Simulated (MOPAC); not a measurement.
# C6H10O4 (diethyl oxalate) at MNDO

Aim: a structure relaxation of C6H10O4 (diethyl oxalate). 

Program for the calculation: MOPAC 23.2.5.

3 further runs of the same task are left out: 3 set aside as unsound or not needed.

## Step 1: Starting point

C6H10O4 has 20 atoms, charge 0, and is taken as a singlet. SMILES: `CCOC(=O)C(=O)OCC`. All atoms were displaced at random from a relaxed shape. The run starts from this shape.

Some bond lengths: C1–C2 1.526 Å, C2–O3 1.440 Å, O3–C4 1.319 Å, C4–O5 1.193 Å, C4–C6 1.564 Å, C6–O7 1.204 Å, C6–O8 1.306 Å, O8–C9 1.423 Å, C9–C10 1.523 Å, C1–H11 1.070 Å, C1–H12 1.072 Å, C1–H13 1.083 Å, C2–H14 1.071 Å, C2–H15 1.080 Å, C9–H16 1.114 Å, C9–H17 1.113 Å. Some angles: C1–C2–O3 110.2°, C2–O3–C4 116.3°, O3–C4–O5 127.9°, O3–C4–C6 109.4°, O5–C4–C6 122.8°, C4–C6–O7 123.5°, C4–C6–O8 109.8°, O7–C6–O8 126.7°, C6–O8–C9 116.4°, O8–C9–C10 112.1°.

## Step 2: A structure relaxation at MNDO

Input file mol.mop:

```
MNDO EF CYCLES=300 DISP GRADIENTS BONDS GNORM=0.05 AUX(PRECISION=9) THREADS=1
MNDO optimise

C     -1.888391    -1.006457     2.853816
C     -1.364098     0.418387     2.697210
O     -0.297870     0.453199     1.730298
C     -0.658664     0.575545     0.467987
O     -1.765163     0.620043     0.023654
C      0.618298     0.643101    -0.432192
O      1.738413     0.690946     0.006319
O      0.273690     0.611036    -1.691636
C      1.334876     0.653991    -2.639039
C      1.925346    -0.725811    -2.899345
H     -1.095396    -1.678351     3.108714
H     -2.640120    -1.035582     3.617566
H     -2.321590    -1.313591     1.910272
H     -2.139377     1.082742     2.372652
H     -0.909403     0.784547     3.606400
H      0.891748     1.078251    -3.569101
H      2.121990     1.349152    -2.269673
H      1.148743    -1.406319    -3.213344
H      2.676292    -0.650507    -3.694796
H      2.423261    -1.088603    -1.995752
```

The run is started by

```bash
$ mopac mol.mop
```

Q: Predict the results. Wanted: total energy at the end; dipole moment; HOMO energy; LUMO energy; HOMO–LUMO gap; heat of formation.

Computed results:

At MNDO:

```
               quantity            value
total energy at the end     -80.79273 Eh
          dipole moment           2.47 D
            HOMO energy        -11.49 eV
            LUMO energy          0.45 eV
          HOMO–LUMO gap         11.94 eV
      heat of formation  -174.2 kcal/mol
```

What this shows: At the final geometry: Some bond lengths: C1–C2 1.540 Å, C2–O3 1.414 Å, O3–C4 1.351 Å, C4–O5 1.223 Å, C4–C6 1.530 Å, C6–O7 1.223 Å, C6–O8 1.351 Å, O8–C9 1.414 Å, C9–C10 1.540 Å, C1–H11 1.108 Å, C1–H12 1.109 Å, C1–H13 1.108 Å, C2–H14 1.119 Å, C2–H15 1.122 Å, C9–H16 1.121 Å, C9–H17 1.121 Å. Some angles: C1–C2–O3 113.1°, C2–O3–C4 126.2°, O3–C4–O5 123.5°, O3–C4–C6 111.7°, O5–C4–C6 124.8°, C4–C6–O7 124.9°, C4–C6–O8 111.8°, O7–C6–O8 123.3°, C6–O8–C9 124.8°, O8–C9–C10 109.0°. The optimisation took 238 steps and changed the energy by -1.044 eV. The measured heat of formation at 298 K is -177.3 kcal/mol (CRC Handbook of Chemistry and Physics); the method is off by +3.1 kcal/mol.

**Sources of the measured values.**

From CRC Handbook of Chemistry and Physics, for the gas at 298.15 K: heat of formation -177.3 kcal/mol.

Time and hardware: the MOPAC run behind this (20 atoms in its input) took 1.9 s on one thread of AMD EPYC 7R43 (Zen 3). The host was shared, so the time is rough.
